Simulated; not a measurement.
**SiH3Br (singlet): wB97M-V, B2PLYP, RKS PBE0 over a scan of the distance Br1–H2 along a hydrogen transfer, cc-pVDZ**

How well do these functionals follow the top wave-function level for SiH3Br (singlet) over a scan of the distance Br1–H2 along a hydrogen transfer?

Method: cc-pVDZ, all electrons in the functionals, frozen cores in the correlation of double hybrids and RPA; program: unnamed code, Gaussian basis.

The runs, in order: wB97M-V, B2PLYP, RKS PBE0, at 1.321 Å; 1.421 Å; 1.529 Å; 1.638 Å; 1.747 Å; 1.856 Å; 1.964 Å; 2.073 Å; 2.182 Å.

6 further runs of the same task are left out: 6 that didn't finish.

## Step 1: The geometry

The geometry derives from fragments relaxed apart (PBE0/def2-TZVP) and kept rigid, so it is no stationary point. A hydrogen atom is moved between rigid fragments. No spin-orbit coupling is included. The filled d shell of Br may be among the frozen orbitals whatever the setting's name suggests; the logs give the count.

5 atoms, charge 0, spin multiplicity 1.

Atoms are counted from 1 here; the program's logs count them from 0.

Bond lengths: Br1–H2 1.529 Å, Si3–H4 1.526 Å, Si3–H5 1.526 Å. Angles: H4–Si3–H5 91.2°.

No dispersion term is added; wB97M-V holds VV10 nonlocal correlation.

The geometry shown and the zero of energy belong to the point 1.529 Å. The yardstick, RCCSDT(Q), and other wave-function levels (R restricted, U unrestricted, valence and pair active spaces) come from earlier runs.

## Step 2: wB97M-V, 1.321 Å

Contents of in.yaml:

```yaml
crystal:
  periodic: [false, false, false]
  atoms:
    - {symbol: Br, position_ang: [-1.005220, 0.015876, 0.000000]}
    - {symbol: H, position_ang: [0.315780, 0.015876, 0.000000]}
    - {symbol: Si, position_ang: [2.616780, 0.015876, 0.000000]}
    - {symbol: H, position_ang: [3.228961, -0.858408, 1.090012]}
    - {symbol: H, position_ang: [3.228961, -0.858408, -1.090012]}
basis:
  gaussian: {orbitals: cc-pVDZ}
magnetization: {spin_polarized: true, initial_magnetization: 0}
hamiltonian: {xc: {name: wB97M-V}}
output: {orbitals: {seedname: orbitals}}
```

Run with:

```sh
$ dft run in.yaml --threads 1 --pin off --events-out ev --progress --plain --max-ram 2393MiB
```

What it wrote (excerpt; [...] marks lines left out):

```text
Functional definition: wB97M-V
  name "wB97M-V"
  cite "Mardirossian & Head-Gordon, J. Chem. Phys. 144, 214110 (2016) doi:10.1063/1.4952647"
  cite "Becke, J. Chem. Phys. 107, 8554 (1997) doi:10.1063/1.475007"
  cite "Vydrov & Van Voorhis, J. Chem. Phys. 133, 244103 (2010) doi:10.1063/1.3521275"
  # Of w^i u^j: cxij and so on, Table III.
[...]
  gx(w, u) = 1 - cx + cx01*u + cx10*w
  gss(w, u) = css00 + css04*u^4 + css10*w + css20*w^2 + css43*w^4*u^3
  gos(w, u) = cos00 + cos10*w + (cos20 + cos21*u)*w^2 + (cos60 + cos61*u)*w^6
[...]
      + integral(e_c_pw_mod_opposite_spin*gos(b97_w_opposite, b97_u_opposite)) + vv10(b, c)
630 factors; integrals over basis functions are off by at most 1.2e-3 eV
173 factors; integrals over basis functions are off by at most 1.0e-5 eV
[...]
mean field -77964.65472325 eV, -2865.1482147385 hartree, gradient 1.9e-5 eV, S^2 0.000000; 1 other end points of the search recorded, 0 dependent functions left out
reference -77964.65475935 eV, -2865.1482160652 hartree; 26, 26 occupied and 34, 34 virtual orbitals, 630 factors
Total energy: -77964.65475935 eV, -2865.1482160652 hartree
```

It took 9.5 s on 1 thread of AMD EPYC 7R43, shared host; peak memory 0.28 GiB.

From the report: ⟨S²⟩ of the determinant 0.000 (pure singlet: 0.00).

## Step 3: wB97M-V, 1.421 Å

Contents of in.yaml:

```yaml
crystal:
  periodic: [false, false, false]
  atoms:
    - {symbol: Br, position_ang: [-1.006124, 0.015876, 0.000000]}
    - {symbol: H, position_ang: [0.414476, 0.015876, 0.000000]}
    - {symbol: Si, position_ang: [2.615876, 0.015876, 0.000000]}
    - {symbol: H, position_ang: [3.228056, -0.858408, 1.090012]}
    - {symbol: H, position_ang: [3.228056, -0.858408, -1.090012]}
basis:
  gaussian: {orbitals: cc-pVDZ}
magnetization: {spin_polarized: true, initial_magnetization: 0}
hamiltonian: {xc: {name: wB97M-V}}
output: {forces: true, orbitals: {seedname: orbitals}}
```

The command is unchanged.

What it wrote (excerpt; [...] marks lines left out):

```text
Functional definition: wB97M-V
  name "wB97M-V"
  cite "Mardirossian & Head-Gordon, J. Chem. Phys. 144, 214110 (2016) doi:10.1063/1.4952647"
  cite "Becke, J. Chem. Phys. 107, 8554 (1997) doi:10.1063/1.475007"
  cite "Vydrov & Van Voorhis, J. Chem. Phys. 133, 244103 (2010) doi:10.1063/1.3521275"
  # Of w^i u^j: cxij and so on, Table III.
[...]
  gx(w, u) = 1 - cx + cx01*u + cx10*w
[...]
Atom 1 at     0.414476     0.015876     0.000000 Å, force     0.539915     0.276419     0.000000 eV/Å
Atom 2 at     2.615876     0.015876     0.000000 Å, force     0.295725    -0.257979    -0.000000 eV/Å
Atom 3 at     3.228056    -0.858408     1.090012 Å, force     0.018259     0.060200     0.078397 eV/Å
Atom 4 at     3.228056    -0.858408    -1.090012 Å, force     0.018259     0.060200    -0.078397 eV/Å
Dipole moment:     0.380124     0.014987     0.000000 e Å
```

Run time: 12 s. Hardware: 1 thread of AMD EPYC 7R43, shared host; peak memory 0.29 GiB.

From the report: ⟨S²⟩ of the determinant 0.000 (pure singlet: 0.00).

## Step 4: wB97M-V, 1.529 Å

Contents of in.yaml:

```yaml
crystal:
  periodic: [false, false, false]
  atoms:
    - {symbol: Br, position_ang: [-1.007108, 0.015876, 0.000000]}
    - {symbol: H, position_ang: [0.521892, 0.015876, 0.000000]}
    - {symbol: Si, position_ang: [2.614892, 0.015876, 0.000000]}
    - {symbol: H, position_ang: [3.227072, -0.858408, 1.090012]}
    - {symbol: H, position_ang: [3.227072, -0.858408, -1.090012]}
basis:
  gaussian: {orbitals: cc-pVDZ}
magnetization: {spin_polarized: true, initial_magnetization: 0}
hamiltonian: {xc: {name: wB97M-V}}
output: {forces: true, orbitals: {seedname: orbitals}}
```

The command is unchanged.

What it wrote (excerpt; [...] marks lines left out):

```text
Functional definition: wB97M-V
  name "wB97M-V"
  cite "Mardirossian & Head-Gordon, J. Chem. Phys. 144, 214110 (2016) doi:10.1063/1.4952647"
  cite "Becke, J. Chem. Phys. 107, 8554 (1997) doi:10.1063/1.475007"
  cite "Vydrov & Van Voorhis, J. Chem. Phys. 133, 244103 (2010) doi:10.1063/1.3521275"
  # Of w^i u^j: cxij and so on, Table III.
[...]
  gx(w, u) = 1 - cx + cx01*u + cx10*w
[...]
Atom 1 at     0.521892     0.015876     0.000000 Å, force    -1.305752     0.350073     0.000000 eV/Å
Atom 2 at     2.614892     0.015876     0.000000 Å, force     0.224611    -0.429888    -0.000000 eV/Å
Atom 3 at     3.227072    -0.858408     1.090012 Å, force     0.006453     0.119328     0.081413 eV/Å
Atom 4 at     3.227072    -0.858408    -1.090012 Å, force     0.006453     0.119328    -0.081413 eV/Å
Dipole moment:     0.474212     0.025786    -0.000000 e Å
```

Run time: 12 s. Hardware: 1 thread of AMD EPYC 7R43, shared host; peak memory 0.28 GiB.

From the report: ⟨S²⟩ of the determinant 0.000 (pure singlet: 0.00).

## Step 5: wB97M-V, 1.638 Å

Contents of in.yaml:

```yaml
crystal:
  periodic: [false, false, false]
  atoms:
    - {symbol: Br, position_ang: [-1.008098, 0.015876, 0.000000]}
    - {symbol: H, position_ang: [0.629902, 0.015876, 0.000000]}
    - {symbol: Si, position_ang: [2.613902, 0.015876, 0.000000]}
    - {symbol: H, position_ang: [3.226083, -0.858408, 1.090012]}
    - {symbol: H, position_ang: [3.226082, -0.858408, -1.090012]}
basis:
  gaussian: {orbitals: cc-pVDZ}
magnetization: {spin_polarized: true, initial_magnetization: 0}
hamiltonian: {xc: {name: wB97M-V}}
output: {forces: true, orbitals: {seedname: orbitals}}
```

Launched as before.

What it wrote (excerpt; [...] marks lines left out):

```text
Functional definition: wB97M-V
  name "wB97M-V"
  cite "Mardirossian & Head-Gordon, J. Chem. Phys. 144, 214110 (2016) doi:10.1063/1.4952647"
  cite "Becke, J. Chem. Phys. 107, 8554 (1997) doi:10.1063/1.475007"
  cite "Vydrov & Van Voorhis, J. Chem. Phys. 133, 244103 (2010) doi:10.1063/1.3521275"
  # Of w^i u^j: cxij and so on, Table III.
[...]
  gx(w, u) = 1 - cx + cx01*u + cx10*w
[...]
Atom 1 at     0.629902     0.015876     0.000000 Å, force    -2.061863     0.444384     0.000000 eV/Å
Atom 2 at     2.613902     0.015876     0.000000 Å, force     0.110149    -0.663990    -0.000000 eV/Å
Atom 3 at     3.226083    -0.858408     1.090012 Å, force    -0.008297     0.199753     0.087505 eV/Å
Atom 4 at     3.226082    -0.858408    -1.090012 Å, force    -0.008297     0.199753    -0.087505 eV/Å
Dipole moment:     0.595930     0.040144     0.000000 e Å
```

It took 13 s on 1 thread of AMD EPYC 7R43, shared host; peak memory 0.28 GiB.

From the report: ⟨S²⟩ of the determinant 0.000 (pure singlet: 0.00).

From 1.529 Å: +18.5 kJ/mol.

## Step 6: wB97M-V, 1.747 Å

Contents of in.yaml:

```yaml
crystal:
  periodic: [false, false, false]
  atoms:
    - {symbol: Br, position_ang: [-1.009087, 0.015876, 0.000000]}
    - {symbol: H, position_ang: [0.737913, 0.015876, 0.000000]}
    - {symbol: Si, position_ang: [2.612913, 0.015876, 0.000000]}
    - {symbol: H, position_ang: [3.225093, -0.858408, 1.090012]}
    - {symbol: H, position_ang: [3.225093, -0.858408, -1.090012]}
basis:
  gaussian: {orbitals: cc-pVDZ}
magnetization: {spin_polarized: true, initial_magnetization: 0}
hamiltonian: {xc: {name: wB97M-V}}
output: {orbitals: {seedname: orbitals}}
```

Launched as before.

What it wrote (excerpt; [...] marks lines left out):

```text
Functional definition: wB97M-V
  name "wB97M-V"
  cite "Mardirossian & Head-Gordon, J. Chem. Phys. 144, 214110 (2016) doi:10.1063/1.4952647"
  cite "Becke, J. Chem. Phys. 107, 8554 (1997) doi:10.1063/1.475007"
  cite "Vydrov & Van Voorhis, J. Chem. Phys. 133, 244103 (2010) doi:10.1063/1.3521275"
  # Of w^i u^j: cxij and so on, Table III.
[...]
  gx(w, u) = 1 - cx + cx01*u + cx10*w
[...]
633 factors; integrals over basis functions are off by at most 1.4e-3 eV
173 factors; integrals over basis functions are off by at most 1.0e-5 eV
[...]
mean field -77964.37323065 eV, -2865.1378700763 hartree, gradient 4.0e-6 eV, S^2 0.000000; 1 other end points of the search recorded, 0 dependent functions left out
reference -77964.37326686 eV, -2865.1378714070 hartree; 26, 26 occupied and 34, 34 virtual orbitals, 633 factors
Total energy: -77964.37326686 eV, -2865.1378714070 hartree
```

It took 14 s on 1 thread of AMD EPYC 7R43, shared host; peak memory 0.3 GiB.

From the report: ⟨S²⟩ of the determinant 0.000 (pure singlet: 0.00).

From 1.529 Å: +41.1 kJ/mol.

## Step 7: wB97M-V, 1.856 Å

Contents of in.yaml:

```yaml
crystal:
  periodic: [false, false, false]
  atoms:
    - {symbol: Br, position_ang: [-1.010077, 0.015876, 0.000000]}
    - {symbol: H, position_ang: [0.845923, 0.015876, 0.000000]}
    - {symbol: Si, position_ang: [2.611923, 0.015876, 0.000000]}
    - {symbol: H, position_ang: [3.224103, -0.858408, 1.090012]}
    - {symbol: H, position_ang: [3.224103, -0.858408, -1.090012]}
basis:
  gaussian: {orbitals: cc-pVDZ}
magnetization: {spin_polarized: true, initial_magnetization: 0}
hamiltonian: {xc: {name: wB97M-V}}
output: {orbitals: {seedname: orbitals}}
```

Launched as before.

What it wrote (excerpt; [...] marks lines left out):

```text
Functional definition: wB97M-V
  name "wB97M-V"
  cite "Mardirossian & Head-Gordon, J. Chem. Phys. 144, 214110 (2016) doi:10.1063/1.4952647"
  cite "Becke, J. Chem. Phys. 107, 8554 (1997) doi:10.1063/1.475007"
  cite "Vydrov & Van Voorhis, J. Chem. Phys. 133, 244103 (2010) doi:10.1063/1.3521275"
  # Of w^i u^j: cxij and so on, Table III.
[...]
  gx(w, u) = 1 - cx + cx01*u + cx10*w
[...]
631 factors; integrals over basis functions are off by at most 1.4e-3 eV
173 factors; integrals over basis functions are off by at most 6.4e-6 eV
[...]
mean field -77964.16877680 eV, -2865.1303565359 hartree, gradient 3.3e-5 eV, S^2 0.290025; 3 other end points of the search recorded, 0 dependent functions left out
reference -77964.16881287 eV, -2865.1303578612 hartree; 26, 26 occupied and 34, 34 virtual orbitals, 631 factors
Total energy: -77964.16881287 eV, -2865.1303578612 hartree
```

Run time: 23 s. Hardware: 1 thread of AMD EPYC 7R43, shared host; peak memory 0.29 GiB.

From the report: ⟨S²⟩ of the determinant 0.290 (pure singlet: 0.00).

From 1.529 Å: +60.8 kJ/mol.

## Step 8: wB97M-V, 1.964 Å

Contents of in.yaml:

```yaml
crystal:
  periodic: [false, false, false]
  atoms:
    - {symbol: Br, position_ang: [-1.011058, 0.015876, 0.000000]}
    - {symbol: H, position_ang: [0.952942, 0.015876, 0.000000]}
    - {symbol: Si, position_ang: [2.610942, 0.015876, 0.000000]}
    - {symbol: H, position_ang: [3.223123, -0.858408, 1.090012]}
    - {symbol: H, position_ang: [3.223123, -0.858408, -1.090012]}
basis:
  gaussian: {orbitals: cc-pVDZ}
magnetization: {spin_polarized: true, initial_magnetization: 0}
hamiltonian: {xc: {name: wB97M-V}}
output: {forces: true, orbitals: {seedname: orbitals}}
```

The command is unchanged.

What it wrote:

```text
Functional definition: wB97M-V
  name "wB97M-V"
  cite "Mardirossian & Head-Gordon, J. Chem. Phys. 144, 214110 (2016) doi:10.1063/1.4952647"
  cite "Becke, J. Chem. Phys. 107, 8554 (1997) doi:10.1063/1.475007"
  cite "Vydrov & Van Voorhis, J. Chem. Phys. 133, 244103 (2010) doi:10.1063/1.3521275"
  # Of w^i u^j: cxij and so on, Table III.
  parameter omega = 0.3/bohr
  parameter cx = 0.15
  parameter cx01 = 1.007
  parameter cx10 = 0.259
  parameter css00 = 0.443
  parameter css04 = -1.437
  parameter css10 = -4.535
  parameter css20 = -3.390
  parameter css43 = 4.278
  parameter cos00 = 1.000
  parameter cos10 = 1.358
  parameter cos20 = 2.924
  parameter cos21 = -8.812
  parameter cos60 = -1.390
  parameter cos61 = 9.142
  parameter b = 6.0
  parameter c = 0.01
  gx(w, u) = 1 - cx + cx01*u + cx10*w
  gss(w, u) = css00 + css04*u^4 + css10*w + css20*w^2 + css43*w^4*u^3
  gos(w, u) = cos00 + cos10*w + (cos20 + cos21*u)*w^2 + (cos60 + cos61*u)*w^6
  exchange = spin_sum(e_x_unif_sr(omega)*gx(b97_w, b97_u_x)) + cx*exact_x_sr(omega) + exact_x_lr(omega)
  correlation = spin_sum(e_c_pw_mod_same_spin*gss(b97_w, b97_u_same))
      + integral(e_c_pw_mod_opposite_spin*gos(b97_w_opposite, b97_u_opposite)) + vv10(b, c)
629 factors; integrals over basis functions are off by at most 1.2e-3 eV
173 factors; integrals over basis functions are off by at most 6.4e-6 eV
mean field evaluation 1: about -77961.9984 eV, gradient 1.3e1 eV
mean field evaluation 2: about -77961.6574 eV, gradient 1.8e1 eV
mean field evaluation 4: about -77963.9058 eV, gradient 5.8e-1 eV
mean field evaluation 8: about -77963.9371 eV, gradient 1.0e-1 eV
mean field evaluation 16: about -77963.9375 eV, gradient 5.8e-4 eV
mean field evaluation 32: about -77964.0914 eV, gradient 2.7e-4 eV
mean field evaluation 64: about -77963.4860 eV, gradient 3.1e0 eV
mean field -77964.09136591 eV, -2865.1275117382 hartree, gradient 1.7e-5 eV, S^2 0.589408; 8 other end points of the search recorded, 0 dependent functions left out
the calculation of the forces begins
reference -77964.09140185 eV, -2865.1275130587 hartree; 26, 26 occupied and 34, 34 virtual orbitals, 629 factors
Total energy: -77964.09140185 eV, -2865.1275130587 hartree
Atom 0 at    -1.011058     0.015876     0.000000 Å, force     0.943487    -0.140405    -0.000000 eV/Å
Atom 1 at     0.952942     0.015876     0.000000 Å, force    -0.341149     0.416660    -0.000000 eV/Å
Atom 2 at     2.610942     0.015876     0.000000 Å, force    -0.022571    -1.401998    -0.000000 eV/Å
Atom 3 at     3.223123    -0.858408     1.090012 Å, force    -0.289883     0.562871     0.200477 eV/Å
Atom 4 at     3.223123    -0.858408    -1.090012 Å, force    -0.289883     0.562871    -0.200477 eV/Å
Dipole moment:     0.702052     0.092629     0.000000 e Å
```

It took 30 s on 1 thread of AMD EPYC 7R43, shared host; peak memory 0.28 GiB.

From the report: ⟨S²⟩ of the determinant 0.589 (pure singlet: 0.00). The determinant is far from a pure spin state, so its energy mixes those of several spin states (harmless only where they are near-degenerate, as at dissociation).

From 1.529 Å: +68.3 kJ/mol.

## Step 9: wB97M-V, 2.073 Å

Contents of in.yaml:

```yaml
crystal:
  periodic: [false, false, false]
  atoms:
    - {symbol: Br, position_ang: [-1.012047, 0.015876, 0.000000]}
    - {symbol: H, position_ang: [1.060953, 0.015876, 0.000000]}
    - {symbol: Si, position_ang: [2.609953, 0.015876, 0.000000]}
    - {symbol: H, position_ang: [3.222133, -0.858408, 1.090012]}
    - {symbol: H, position_ang: [3.222133, -0.858408, -1.090012]}
basis:
  gaussian: {orbitals: cc-pVDZ}
magnetization: {spin_polarized: true, initial_magnetization: 0}
hamiltonian: {xc: {name: wB97M-V}}
output: {orbitals: {seedname: orbitals}}
```

Launched as before.

What it wrote (excerpt; [...] marks lines left out):

```text
Functional definition: wB97M-V
  name "wB97M-V"
  cite "Mardirossian & Head-Gordon, J. Chem. Phys. 144, 214110 (2016) doi:10.1063/1.4952647"
  cite "Becke, J. Chem. Phys. 107, 8554 (1997) doi:10.1063/1.475007"
  cite "Vydrov & Van Voorhis, J. Chem. Phys. 133, 244103 (2010) doi:10.1063/1.3521275"
  # Of w^i u^j: cxij and so on, Table III.
[...]
  gx(w, u) = 1 - cx + cx01*u + cx10*w
[...]
627 factors; integrals over basis functions are off by at most 1.7e-3 eV
173 factors; integrals over basis functions are off by at most 1.0e-5 eV
[...]
mean field -77964.05581055 eV, -2865.1262051026 hartree, gradient 1.8e-5 eV, S^2 0.741413; 6 other end points of the search recorded, 0 dependent functions left out
reference -77964.05584639 eV, -2865.1262064198 hartree; 26, 26 occupied and 34, 34 virtual orbitals, 627 factors
Total energy: -77964.05584639 eV, -2865.1262064198 hartree
```

Wall time 27 s (1 thread of AMD EPYC 7R43, shared host); peak memory 0.29 GiB.

From the report: ⟨S²⟩ of the determinant 0.741 (pure singlet: 0.00). The determinant is far from a pure spin state, so its energy mixes those of several spin states (harmless only where they are near-degenerate, as at dissociation).

From 1.529 Å: +71.7 kJ/mol.

(Part 1 of 3 ends here.)
